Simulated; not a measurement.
# Te4Pt3: relaxation and properties, part 3 of 4

The task, for Te4Pt3: find the equilibrium cell and see whether it has a gap, which orbitals make up the states near it and how charge is shared.

DFT LDA, scalar-relativistic, plane waves, PAW. Earlier steps stand in the parts before.

## Step 4: Full relaxation

File input.yaml:

```yaml
crystal:
  lattice:
    - [1.9865735358, 1.1469487657, 11.6687832556]
    - [-1.9865735358, 1.1469487657, 11.6687832556]
    - [0.0, -2.2938975313, 11.6687832556]
  atoms:
    - { symbol: Te, position: [0.4454049524, 0.4454049524, 0.4454049524] }
    - { symbol: Te, position: [0.5545950476, 0.5545950476, 0.5545950476] }
    - { symbol: Te, position: [0.2945875947, 0.2945875947, 0.2945875947] }
    - { symbol: Te, position: [0.7054124053, 0.7054124053, 0.7054124053] }
    - { symbol: Pt, position: [0.0, 0.0, 0.0] }
    - { symbol: Pt, position: [0.1463023527, 0.1463023527, 0.1463023527] }
    - { symbol: Pt, position: [0.8536976473, 0.8536976473, 0.8536976473] }
basis:
  ecutwfc: 420
kpoints:
  mp_grid: { grid: [12, 12, 12] }
hamiltonian:
  xc: lda
scf:
  occupations: { method: gaussian, width: 0.1 }
output:
  forces: true
  stress: true
  eigenvalues: true
relax:
  adjacent_minimum: "off"
  f_tol: 0.005
  max_steps: 80
  cell: { stress_tol: 0.05 }
```

The run is started by

```sh
$ dft run input.yaml --threads 2 --pin off --max-ram 5120MiB --backend cpu --events-out ev --progress --plain --runs-dir out
```

What it wrote:

```text
Warning: RAYON_NUM_THREADS=2 ignored (pool sized by the plan → 2); use --threads N
basis.fft_grid_basis auto: the FFT boxes are laid along the combinations [[1, 0, -1], [0, 1, -1], [0, 0, 1]] of the cell's own vectors, 3.973, 3.973 and 11.892 Å long. The dense box has 27×27×80 points. Along the cell's own vectors, as sized, it would have 80×80×80, 8.78 times as many. Of the 12 symmetry operations that the crystal satisfies within crystal.symmetry.tolerance (time reversal apart; of a slab, those that keep its plane) the dense box along the cell's own vectors carries 12, and the one as laid loses 8 of those. basis.fft_grid_basis: typed keeps the cell's own vectors: state it where this run's energies or levels are differenced outside the engine with another run's, or held beside a run that keeps those vectors.
Engine: dft, x86_64-unknown-linux-gnu
Pseudopotentials: kind: paw
Pseudopotential: Te, paw, valence charge 16, recommended cutoff 420 eV (normal), Te.paw
Pseudopotential: Pt, paw, valence charge 18, recommended cutoff 420 eV (normal), Pt.paw
Functional definition: SPW92
  exchange = slater_x
  correlation = pw_c
Crystal: 7 atoms, lattice volume = 159.524 Å³
Basis set: ecut = 420 eV, 3129 PW (Γ), FFT grids on a1−a3, a2−a3, a3
Bands: 71, of which v1, the nominal top of the filled ones, is band 59 counted from 1 (58 counted from 0)
Symmetry: 12 space group operations
Space group: R-3m (ITA 166), of the structure as read, at distance tolerance 5.4e-5 Å
k-points: 189 of 1728
Non-local potential: Te, projectors of the file, l = 0: 2, l = 1: 2, l = 2: 2, l = 3: 2
Non-local potential: Pt, projectors of the file, l = 0: 3, l = 1: 2, l = 2: 2, l = 3: 1
PAW form: soft (Blöchl's): semilocal exchange-correlation on the pseudo side does not see the compensation charge
PAW frozen core: Te, regenerated for the run's functional, and the local potential with it (the file was generated under x = pbe(κ = 0.804, μ = 0.2195149727645171), c = pbe(β = 0.06672455060314922))
PAW frozen core: Pt, regenerated for the run's functional, and the local potential with it (the file was generated under x = pbe(κ = 0.804, μ = 0.2195149727645171), c = pbe(β = 0.06672455060314922))
PAW one-centre angular grid: Te, 590 points (default); XC on 64 Gauss nodes
PAW one-centre angular grid: Pt, 590 points (default); XC on 64 Gauss nodes
Initial density: superposition of atomic densities (neutral atoms: chi_scale 0, normalization atom), corrected by the library's trained network
Initial wavefunctions: pseudopotential atomic-orbital guess
Functional: x = slater, c = lda
SCF iter   1: F=—  HF=-64046.510611 eV  |F-HF|=—  |Δ(HF+E_count)|=         —  Δρ=6.53e-3  dr2=1.03e-1  ethr=1.77e-3  ⟨swp⟩=6.1  Hψ=50093  notcnv=0  defer=123
preconditioner: auto → LDOS  [metal: Δε(μ)=0.009 eV  Ē_g=8.976 eV  σ=0.100 eV  W_gap=0.05  n_scr=50 (ndim 8)  ℏωp=21.6 eV  f_vac=0.013  D(μ)=2.01/eV (n_scr^D=4)  β→1.0]
SCF iter   2: F=—  HF=-64046.505795 eV  |F-HF|=—  |Δ(HF+E_count)|=   4.82e-3  Δρ=4.00e-3  dr2=4.91e-2  ethr=8.75e-5  ⟨swp⟩=2.0  Hψ=25601  notcnv=0  defer=1030
SCF iter   3: F=—  HF=-64046.492415 eV  |F-HF|=—  |Δ(HF+E_count)|=   1.34e-2  Δρ=1.29e-3  dr2=4.16e-3  ethr=4.16e-5  ⟨swp⟩=2.0  Hψ=22356  notcnv=0  defer=1030
SCF iter   4: F=—  HF=-64046.491103 eV  |F-HF|=—  |Δ(HF+E_count)|=   1.31e-3  Δρ=1.80e-4  dr2=5.07e-5  ethr=3.53e-6  ⟨swp⟩=2.0  Hψ=21171  notcnv=0  defer=1030
SCF iter   5: F=—  HF=-64046.491100 eV  |F-HF|=—  |Δ(HF+E_count)|=   3.62e-6  Δρ=6.88e-5  dr2=1.12e-5  ethr=4.30e-8  ⟨swp⟩=2.0  Hψ=21474  notcnv=0  defer=859
SCF iter   6: F=—  HF=-64046.491098 eV  |F-HF|=—  |Δ(HF+E_count)|=   1.85e-6  Δρ=1.17e-5  dr2=2.19e-7  ethr=9.52e-9  ⟨swp⟩=2.0  Hψ=18790  notcnv=0  defer=855
SCF iter   7: F=-64046.491098 eV  HF=-64046.491098 eV  |F-HF|=4.89e-9  |Δ(HF+E_count)|=   1.25e-8  Δρ=3.40e-6  dr2=1.65e-8  ethr=8.47e-11  ⟨swp⟩=10.2  Hψ=58784  notcnv=0
SCF 1 converged in 7 iterations: F = -64046.491098 eV  dr2 = 1.65e-8
relax step   1: F+E_penalty+E_count = -64046.49109796 eV  Δ(F+E_penalty+E_count) = +0.000e0 eV  max|allowed force component| = 9.701e-2 eV/Å  Δτ_max = 0.0000 Å  P = -0.044 GPa  Ω = 159.524 Å³  (7 SCF iters, dr2 threshold 1.00e-7 eV, accepted)
Crystal: 7 atoms, lattice volume = 154.611 Å³
Basis set: ecut = 420 eV, 3063 PW (Γ), FFT grids on a1−a3, a2−a3, a3
Initial density: handed on by an earlier stage of this run
Initial wavefunctions: those handed on with the density
iter 1 solved again at ethr=2.22e-5 eV; its pass at ethr=3.10e-3 eV (dr2=2.62e-2 eV) is discarded
SCF iter   1: F=—  HF=-64046.432206 eV  |F-HF|=—  |Δ(HF+E_count)|=         —  Δρ=4.84e-3  dr2=2.65e-2  ethr=2.22e-5  ⟨swp⟩=2.1  Hψ=65074  notcnv=0
preconditioner: auto → Kerker (q_TF=auto, 2.608 Å⁻¹)  [metal: Δε(μ)=0.008 eV  Ē_g=9.017 eV  σ=0.100 eV  W_gap=0.04  n_scr=50 (ndim 8)  ℏωp=21.9 eV  f_vac=0.004  D(μ)=2.28/eV (n_scr^D=4)]
SCF iter   2: F=—  HF=-64046.428645 eV  |F-HF|=—  |Δ(HF+E_count)|=   3.56e-3  Δρ=2.60e-3  dr2=5.90e-3  ethr=2.22e-5  ⟨swp⟩=1.0  Hψ=13419  notcnv=0
SCF iter   3: F=—  HF=-64046.427711 eV  |F-HF|=—  |Δ(HF+E_count)|=   9.34e-4  Δρ=5.18e-4  dr2=8.27e-4  ethr=5.00e-6  ⟨swp⟩=2.0  Hψ=17862  notcnv=0
SCF iter   4: F=—  HF=-64046.427657 eV  |F-HF|=—  |Δ(HF+E_count)|=   5.39e-5  Δρ=1.38e-4  dr2=1.44e-4  ethr=7.01e-7  ⟨swp⟩=1.0  Hψ=13420  notcnv=0
SCF iter   5: F=—  HF=-64046.427632 eV  |F-HF|=—  |Δ(HF+E_count)|=   2.51e-5  Δρ=6.55e-5  dr2=4.11e-5  ethr=1.22e-7  ⟨swp⟩=1.5  Hψ=13586  notcnv=0
SCF iter   6: F=—  HF=-64046.427629 eV  |F-HF|=—  |Δ(HF+E_count)|=   3.07e-6  Δρ=2.70e-5  dr2=4.61e-6  ethr=3.49e-8  ⟨swp⟩=1.1  Hψ=13452  notcnv=0
SCF iter   7: F=-64046.427628 eV  HF=-64046.427629 eV  |F-HF|=4.62e-7  |Δ(HF+E_count)|=   5.30e-7  Δρ=8.98e-6  dr2=5.31e-7  ethr=4.99e-10  ⟨swp⟩=5.5  Hψ=55591  notcnv=0
SCF 2 converged in 7 iterations: F = -64046.427628 eV  dr2 = 5.31e-7
relax step   2: F+E_penalty+E_count = -64046.42762826 eV  Δ(F+E_penalty+E_count) = +6.347e-2 eV  max|allowed force component| = 4.567e-1 eV/Å  Δτ_max = 0.0958 Å  P = +0.520 GPa  Ω = 154.611 Å³  energy of the carried Pulay correction = +1.471e-3 eV  (7 SCF iters, dr2 threshold 5.88e-7 eV, rejected (line search))
Crystal: 7 atoms, lattice volume = 158.850 Å³
iter 1 solved again at ethr=1.62e-5 eV; its pass at ethr=3.10e-3 eV (dr2=1.91e-2 eV) is discarded
SCF iter   1: F=—  HF=-64046.496855 eV  |F-HF|=—  |Δ(HF+E_count)|=         —  Δρ=4.19e-3  dr2=1.92e-2  ethr=1.62e-5  ⟨swp⟩=2.0  Hψ=68418  notcnv=0
preconditioner: auto → LDOS  [metal: Δε(μ)=0.007 eV  Ē_g=8.996 eV  σ=0.100 eV  W_gap=0.04  n_scr=50 (ndim 8)  ℏωp=21.7 eV  f_vac=0.011  D(μ)=1.97/eV (n_scr^D=4)  β→1.0]
SCF iter   2: F=—  HF=-64046.495596 eV  |F-HF|=—  |Δ(HF+E_count)|=   1.26e-3  Δρ=1.84e-3  dr2=7.58e-3  ethr=1.62e-5  ⟨swp⟩=2.0  Hψ=22621  notcnv=0
SCF iter   3: F=—  HF=-64046.493686 eV  |F-HF|=—  |Δ(HF+E_count)|=   1.91e-3  Δρ=6.79e-4  dr2=9.52e-4  ethr=6.42e-6  ⟨swp⟩=2.0  Hψ=23379  notcnv=0
SCF iter   4: F=—  HF=-64046.493396 eV  |F-HF|=—  |Δ(HF+E_count)|=   2.90e-4  Δρ=1.04e-4  dr2=1.58e-5  ethr=8.07e-7  ⟨swp⟩=2.0  Hψ=22826  notcnv=0
SCF iter   5: F=—  HF=-64046.493403 eV  |F-HF|=—  |Δ(HF+E_count)|=   7.32e-6  Δρ=2.59e-5  dr2=1.28e-6  ethr=1.34e-8  ⟨swp⟩=2.0  Hψ=22272  notcnv=0
SCF iter   6: F=—  HF=-64046.493402 eV  |F-HF|=—  |Δ(HF+E_count)|=   1.03e-6  Δρ=4.22e-6  dr2=2.30e-8  ethr=1.09e-9  ⟨swp⟩=2.0  Hψ=22296  notcnv=0
SCF iter   7: F=—  HF=-64046.493402 eV  |F-HF|=—  |Δ(HF+E_count)|=   4.38e-9  Δρ=1.53e-6  dr2=4.18e-9  ethr=1.95e-11  ⟨swp⟩=2.0  Hψ=22227  notcnv=0
SCF iter   8: F=—  HF=-64046.493402 eV  |F-HF|=—  |Δ(HF+E_count)|=  5.68e-10  Δρ=3.63e-7  dr2=1.34e-10  ethr=3.54e-12  ⟨swp⟩=2.0  Hψ=21938  notcnv=0
SCF iter   9: F=-64046.493402 eV  HF=-64046.493402 eV  |F-HF|=2.18e-11  |Δ(HF+E_count)|=    0.00e0  Δρ=9.99e-8  dr2=1.52e-11  ethr=1.00e-12  ⟨swp⟩=5.9  Hψ=47477  notcnv=0
SCF 3 converged in 9 iterations: F = -64046.493402 eV  dr2 = 1.52e-11
relax step   3: F+E_penalty+E_count = -64046.49340237 eV  Δ(F+E_penalty+E_count) = -2.304e-3 eV  max|allowed force component| = 4.634e-2 eV/Å  Δτ_max = 0.0134 Å  P = -0.031 GPa  Ω = 158.850 Å³  energy of the carried Pulay correction = +1.990e-4 eV  (9 SCF iters, accepted)
[... 11 lines left out ...]
relax step   4: F+E_penalty+E_count = -64046.49361405 eV  Δ(F+E_penalty+E_count) = -2.117e-4 eV  max|allowed force component| = 1.475e-2 eV/Å  Δτ_max = 0.0026 Å  P = +0.056 GPa  Ω = 158.627 Å³  energy of the carried Pulay correction = +2.651e-4 eV  (6 SCF iters, dr2 threshold 1.34e-7 eV, accepted)
[... 10 lines left out ...]
relax step   5: F+E_penalty+E_count = -64046.49357631 eV  Δ(F+E_penalty+E_count) = +3.774e-5 eV  max|allowed force component| = 6.229e-3 eV/Å  Δτ_max = 0.0010 Å  P = -0.072 GPa  Ω = 158.773 Å³  energy of the carried Pulay correction = +2.220e-4 eV  (5 SCF iters, dr2 threshold 1.48e-8 eV, accepted)
[... 8 lines left out ...]
relax step   6: F+E_penalty+E_count = -64046.49362177 eV  Δ(F+E_penalty+E_count) = -4.546e-5 eV  max|allowed force component| = 1.449e-3 eV/Å  Δτ_max = 0.0002 Å  P = -0.002 GPa  Ω = 158.708 Å³  energy of the carried Pulay correction = +2.412e-4 eV  (4 SCF iters, dr2 threshold 2.06e-8 eV, accepted)
Initial wavefunctions: pseudopotential atomic-orbital guess (no wavefunctions were taken with the density)
iter 1 solved again at ethr=1.12e-7 eV; its pass at ethr=3.10e-3 eV (dr2=1.32e-4 eV) is discarded
SCF iter   1: F=—  HF=-64046.493370 eV  |F-HF|=—  |Δ(HF+E_count)|=         —  Δρ=8.11e-6  dr2=2.49e-8  ethr=1.12e-7  ⟨swp⟩=4.0  Hψ=84961  notcnv=0
eigensolver tolerance schedule: the retry pair's looser diagonalisation over-reported the residual by 5293.01 of it (diagonalisation noise at 0.24 of the residual, at the tolerance the schedule requests for it); recorded, not acted on — ethr = c·dr2/N_el stays at c = 1.0e-1
SCF iter   2: F=—  HF=-64046.493377 eV  |F-HF|=—  |Δ(HF+E_count)|=   7.07e-6  Δρ=4.12e-6  dr2=8.53e-9  ethr=2.11e-11  ⟨swp⟩=3.1  Hψ=33210  notcnv=0
SCF iter   3: F=—  HF=-64046.493377 eV  |F-HF|=—  |Δ(HF+E_count)|=  3.57e-10  Δρ=9.83e-7  dr2=1.48e-9  ethr=7.23e-12  ⟨swp⟩=2.0  Hψ=24540  notcnv=0
SCF iter   4: F=—  HF=-64046.493377 eV  |F-HF|=—  |Δ(HF+E_count)|=  2.91e-11  Δρ=3.87e-7  dr2=5.22e-10  ethr=1.25e-12  ⟨swp⟩=2.2  Hψ=17005  notcnv=0
SCF iter   5: F=—  HF=-64046.493377 eV  |F-HF|=—  |Δ(HF+E_count)|=  5.82e-11  Δρ=1.86e-7  dr2=7.47e-11  ethr=1.00e-12  ⟨swp⟩=1.0  Hψ=13419  notcnv=0
SCF iter   6: F=-64046.493377 eV  HF=-64046.493377 eV  |F-HF|=0.00e0  |Δ(HF+E_count)|=  1.46e-11  Δρ=4.21e-8  dr2=5.88e-12  ethr=1.00e-12  ⟨swp⟩=5.6  Hψ=48009  notcnv=0
SCF 7 converged in 6 iterations: F = -64046.493377 eV  dr2 = 5.88e-12
relax step   7: F+E_penalty+E_count = -64046.49337744 eV  Δ(F+E_penalty+E_count) = +2.443e-4 eV  max|allowed force component| = 1.431e-3 eV/Å  Δτ_max = 0.0000 Å  P = -0.002 GPa  Ω = 158.708 Å³  stress off target by 6.46e-3 GPa  SCF on the basis re-selected at this cell (its energy is not comparable with the rows above)  (6 SCF iters)
basis re-selected at this cell: Δ(F+E_penalty+E_count) = +2.443e-4 eV, ΔP = +0.000 GPa vs the last step (what re-selecting the basis moved, of the pressure what is left beyond the Pulay correction that the steps carried, after the strain that the cell walked since its last selection, with what the two solves' SCF thresholds leave and, on support functions, any second-order correction that the steps lacked; it is no measure of the basis error at this ecutwfc). This SCF's stress stands 6.46e-3 GPa from its target on what of the cell is left free (relax.cell.stress_tol is 5.00e-2 GPa) and its largest allowed force component is 1.43e-3 eV/Å (relax.f_tol is 5.00e-3 eV/Å): within both
SCF converged after 6 iterations
Free energy (F): -64046.493377 eV
Harris-Foulkes:  -64046.493377 eV  (|F-HF|=0.00e0)
Internal energy: -64046.483426 eV  (E = F + TS)
E sigma→0 (E₀):  -64046.488402 eV
Entropy (-TS):   -0.009951 eV (-1.422 meV/atom)
Fermi energy:    14.471331 eV
--- Per-component energies (eV) ---
  E_band       = -1592.291458
  E_kinetic    = 2653.074788
  E_local      = -11378.993030  (includes V_loc(G=0)·N_el)
  E_nonlocal   = -599.049686
  E_hartree    = 5743.469847
  E_xc         = -1282.010373
  E_vxc        = -1334.835857  (∫ρ·V_xc dr)
  E_paw        = -45575.671481  (= ΣΔE_a)
  E_vpaw       = -2419.427070  (= ΣTr[D̂ρ^β])
  E_aug_tail   = -0.000273  (compensation charges beyond the density's cutoff)
  E_ewald      = -13611.409473
  E_core_change = 4.106253  (= ΣΔE_core)
  E_smearing   = -0.009951  (= −TS)
  E_closure    = -0.000000  (closes the sum)
  Σ components = -64046.493377   (vs F -64046.493377, Δ=0.00e0)
--- Forces (eV/Å), atoms counted from 1 ---
  atom   1  Te    -0.00000000    -0.00000000    -0.00031124
  atom   2  Te     0.00000000     0.00000000     0.00031124
  atom   3  Te    -0.00000000    -0.00000000    -0.00047023
  atom   4  Te     0.00000000     0.00000000     0.00047023
  atom   5  Pt    -0.00000000     0.00000000    -0.00000000
  atom   6  Pt     0.00000000     0.00000000     0.00143079
  atom   7  Pt    -0.00000000    -0.00000000    -0.00143079
  max |Σ_I F_I| component: 4.34e-19 eV/Å
--- Stress (GPa, compression-positive) ---
       -0.005574      -0.000000       0.000000
       -0.000000      -0.005574       0.000000
        0.000000       0.000000       0.006463
  P = ⅓ Tr σ = -0.0016 GPa (-0.016 kbar)
--- Band table (eV; the first three rows and the last of 189) ---
  k-point 0: bands = ["-84.7088", "-84.1148", "-84.0902", "-38.8703", "-38.8703", "-38.7923", "-38.3776", "-38.3776", "-38.2290", "-38.2290", "-38.1837", "-38.0793", "-22.8087", "-22.8087", "-22.8069", "-22.8069", "-22.7939", "-22.7939", "-22.7922", "-22.7922", "-22.7897", "-22.7897", "-22.7879", "-22.7879", "-22.7798", "-22.7798", "-22.7791", "-22.7791", "-22.7787", "-22.7787", "-22.7775", "-22.7741", "0.5313", "1.5284", "1.6032", "3.3271", "7.5166", "8.8013", "8.8013", "8.8603", "8.8603", "9.4613", "9.4613", "9.4658", "9.8308", "10.7364", "10.7364", "11.3444", "11.3444", "12.4184", "12.5318", "12.5318", "12.6298", "12.7547", "13.8672", "13.8672", "15.0944", "15.0944", "15.7663", "16.5441", "16.5441", "16.7546", "16.7546", "16.7916", "17.8568", "19.3539", "19.4470", "20.1841", "20.4311", "20.4311", "20.9811"]
  k-point 1: bands = ["-84.7088", "-84.1144", "-84.0905", "-38.8706", "-38.8704", "-38.7923", "-38.3789", "-38.3776", "-38.2388", "-38.2279", "-38.1743", "-38.0794", "-22.8085", "-22.8085", "-22.8070", "-22.8068", "-22.7941", "-22.7939", "-22.7925", "-22.7920", "-22.7903", "-22.7894", "-22.7877", "-22.7870", "-22.7801", "-22.7800", "-22.7797", "-22.7792", "-22.7785", "-22.7781", "-22.7771", "-22.7739", "0.6093", "1.5760", "1.6720", "3.3173", "7.5974", "8.7237", "8.8250", "8.8547", "8.8831", "9.3363", "9.5603", "9.5941", "9.8297", "10.6599", "10.6930", "11.2151", "11.2420", "12.1861", "12.4407", "12.5340", "12.7981", "12.8023", "13.7719", "13.7729", "14.4742", "15.1425", "15.4855", "16.0052", "16.2055", "16.7219", "17.0936", "17.0952", "18.3519", "19.3413", "19.7029", "19.8243", "20.3424", "20.6651", "21.2415"]
  k-point 2: bands = ["-84.7088", "-84.1133", "-84.0916", "-38.8713", "-38.8706", "-38.7922", "-38.3821", "-38.3773", "-38.2574", "-38.2250", "-38.1568", "-38.0797", "-22.8081", "-22.8079", "-22.8073", "-22.8064", "-22.7945", "-22.7936", "-22.7932", "-22.7913", "-22.7909", "-22.7887", "-22.7874", "-22.7855", "-22.7812", "-22.7803", "-22.7801", "-22.7790", "-22.7784", "-22.7773", "-22.7764", "-22.7732", "0.8363", "1.7223", "1.8570", "3.2884", "7.8068", "8.5330", "8.7976", "8.8807", "8.9727", "9.1977", "9.6904", "9.8329", "9.9411", "10.3537", "10.5989", "11.0005", "11.0539", "11.6303", "12.2912", "12.4734", "12.7150", "12.9814", "13.5174", "13.5634", "13.7388", "14.6189", "15.0215", "15.6283", "15.8322", "16.3865", "17.0925", "17.4857", "18.4409", "19.4157", "19.9182", "20.3465", "20.4539", "20.5970", "21.1647"]
  k-point 188: bands = ["-84.7088", "-84.1148", "-84.0902", "-38.8703", "-38.8703", "-38.7923", "-38.3776", "-38.3776", "-38.2290", "-38.2290", "-38.1837", "-38.0793", "-22.8088", "-22.8088", "-22.8068", "-22.8068", "-22.7940", "-22.7940", "-22.7922", "-22.7922", "-22.7897", "-22.7897", "-22.7880", "-22.7878", "-22.7797", "-22.7797", "-22.7796", "-22.7796", "-22.7784", "-22.7784", "-22.7775", "-22.7741", "0.6199", "1.0648", "2.2046", "3.0288", "8.2630", "8.4329", "8.8280", "8.8280", "8.8306", "8.8306", "9.4658", "9.4658", "10.0502", "10.7346", "10.7346", "11.3478", "11.3478", "12.0982", "12.5229", "12.5229", "12.7017", "13.8069", "13.8445", "13.8445", "14.6061", "15.3278", "15.3278", "15.9471", "15.9471", "17.2184", "17.2184", "17.5118", "17.8468", "18.7128", "20.1958", "20.2127", "20.2150", "20.2150", "21.0698"]
--- Relaxed structure (6 steps of the walk, 5 accepted, 1 SCFs on fresh bases) ---
  F+E_penalty+E_count = -64046.49337744 eV   max|allowed force component| = 1.431e-3 eV/Å   (the final SCF, on the basis selected at the relaxed cell)
  cell:  # Å, volume = 158.7078 Å³
    - [1.984652543057687, 1.1458396799988464, 11.63158074754734]
    - [-1.984652543057687, 1.1458396799988464, 11.63158074754734]
    - [-4.2370450036891736e-34, -2.2916793599478504, 11.631580747552247]
  atoms:
    - { symbol: Te, position: [0.4449649688632763, 0.4449649688632763, 0.44496496886327624] }
    - { symbol: Te, position: [0.5550350311367236, 0.5550350311367236, 0.5550350311367236] }
    - { symbol: Te, position: [0.2942930673655967, 0.2942930673655967, 0.29429306736559674] }
    - { symbol: Te, position: [0.7057069326344033, 0.7057069326344033, 0.7057069326344033] }
    - { symbol: Pt, position: [-1.3273536858868753e-20, -1.3273536858868726e-20, -1.3273536858722062e-20] }
    - { symbol: Pt, position: [0.1462774822436719, 0.1462774822436719, 0.14627748224367193] }
    - { symbol: Pt, position: [0.853722517756328, 0.853722517756328, 0.8537225177563279] }
```

Wall time 4.3 min (2 threads of Intel Xeon Platinum 8488C (Sapphire Rapids), shared host); peak memory 1.6 GiB.

Relaxation path:

```csv
step,E - E(step 1) (eV/cell),largest force component (eV/Å),pressure (GPa),volume (Å³)
1,0.0000,0.0970,-0.04,159.52
2,0.0635,0.4567,0.52,154.61
3,-0.0023,0.0463,-0.03,158.85
4,-0.0025,0.0147,0.06,158.63
5,-0.0025,0.0062,-0.07,158.77
6,-0.0025,0.0014,0.00,158.71
7,-0.0023,0.0014,0.00,158.71
```

Step 1 is the start. Step 7 repeats the geometry before it on a plane-wave basis chosen anew for that cell, so its energy need not be comparable with the rows above. Step 2 was tried and not accepted.

Lengths and angles in the start's conventional setting:

|  | before | after | change |
| --- | --- | --- | --- |
| a (Å) | 3.973 | 3.969 | -0.1 % |
| b (Å) | 3.973 | 3.969 | -0.1 % |
| c (Å) | 35.006 | 34.895 | -0.3 % |
| volume (Å³/atom) | 22.79 | 22.67 | -0.5 % |
| shortest distance (Å) | 2.588 | 2.591 | +0.1 % |
| space group (0.01 Å) | R-3m | R-3m | same |

Forces and stress were held to the start's 12 operations: a distortion of lower symmetry was not tested.

(Part 3 of 4 ends here.)
